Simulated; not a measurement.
The system is Ni3Au.

```xyz
4
Lattice="-1.8369 1.8369 3.7408 1.8369 -1.8369 3.7408 1.8369 1.8369 -3.7408" Properties=species:S:1:pos:R:3 pbc="T T T"
Au    0.0000    0.0000    0.0000
Ni    0.0000    0.0000    3.7408
Ni    1.8369    0.0000    1.8704
Ni    0.0000    1.8369    1.8704
```

The cell comes from a database or a generator and needn't be the stable form of this composition.

Base run:

| Quantity | Value |
| --- | --- |
| Program | unnamed code |
| Functional | PBEsol |
| Potentials or basis | all-electron LAPW, scalar-relativistic |
| Cutoff | 276 eV |
| Density cutoff | 1105 eV |
| Basis error allowed | 0.002 eV/atom |
| k mesh | 10 × 10 × 10 |
| Occupations | fermi-dirac, width 0.05 eV |
| Spin | collinear spin, ferromagnetic start |
| Starting moments | [0.0, 1.0, 1.0, 1.0] μB |

Its results: pressure -8.4 GPa; net moment 1.71 μB per cell; site moments Au +0.04; Ni +0.58 μB.

Problem. The run is repeated on the same cell with these changes: functional from PBEsol to LDA. What comes out?

Solution. Pressure -14.7 GPa; net moment 1.64 μB per cell; site moments Au +0.05; Ni +0.55 μB.

LDA binds more tightly than PBEsol, so the same cell stands under less pressure.

Not every run made on this cell is shown here.

Wall times with 4 atoms in the input: LDA band structure, 2.4 min; PBEsol band structure, 2.5 min. They ran on 4 threads of Arm Neoverse N1. Launch command: `dft run input.yaml --threads 4 --pin off --max-ram 12288MiB --backend cpu --events-out ev --progress --plain --runs-dir out`. This isn't a like-for-like benchmark. The hosts were shared with other jobs. The program was a development build.
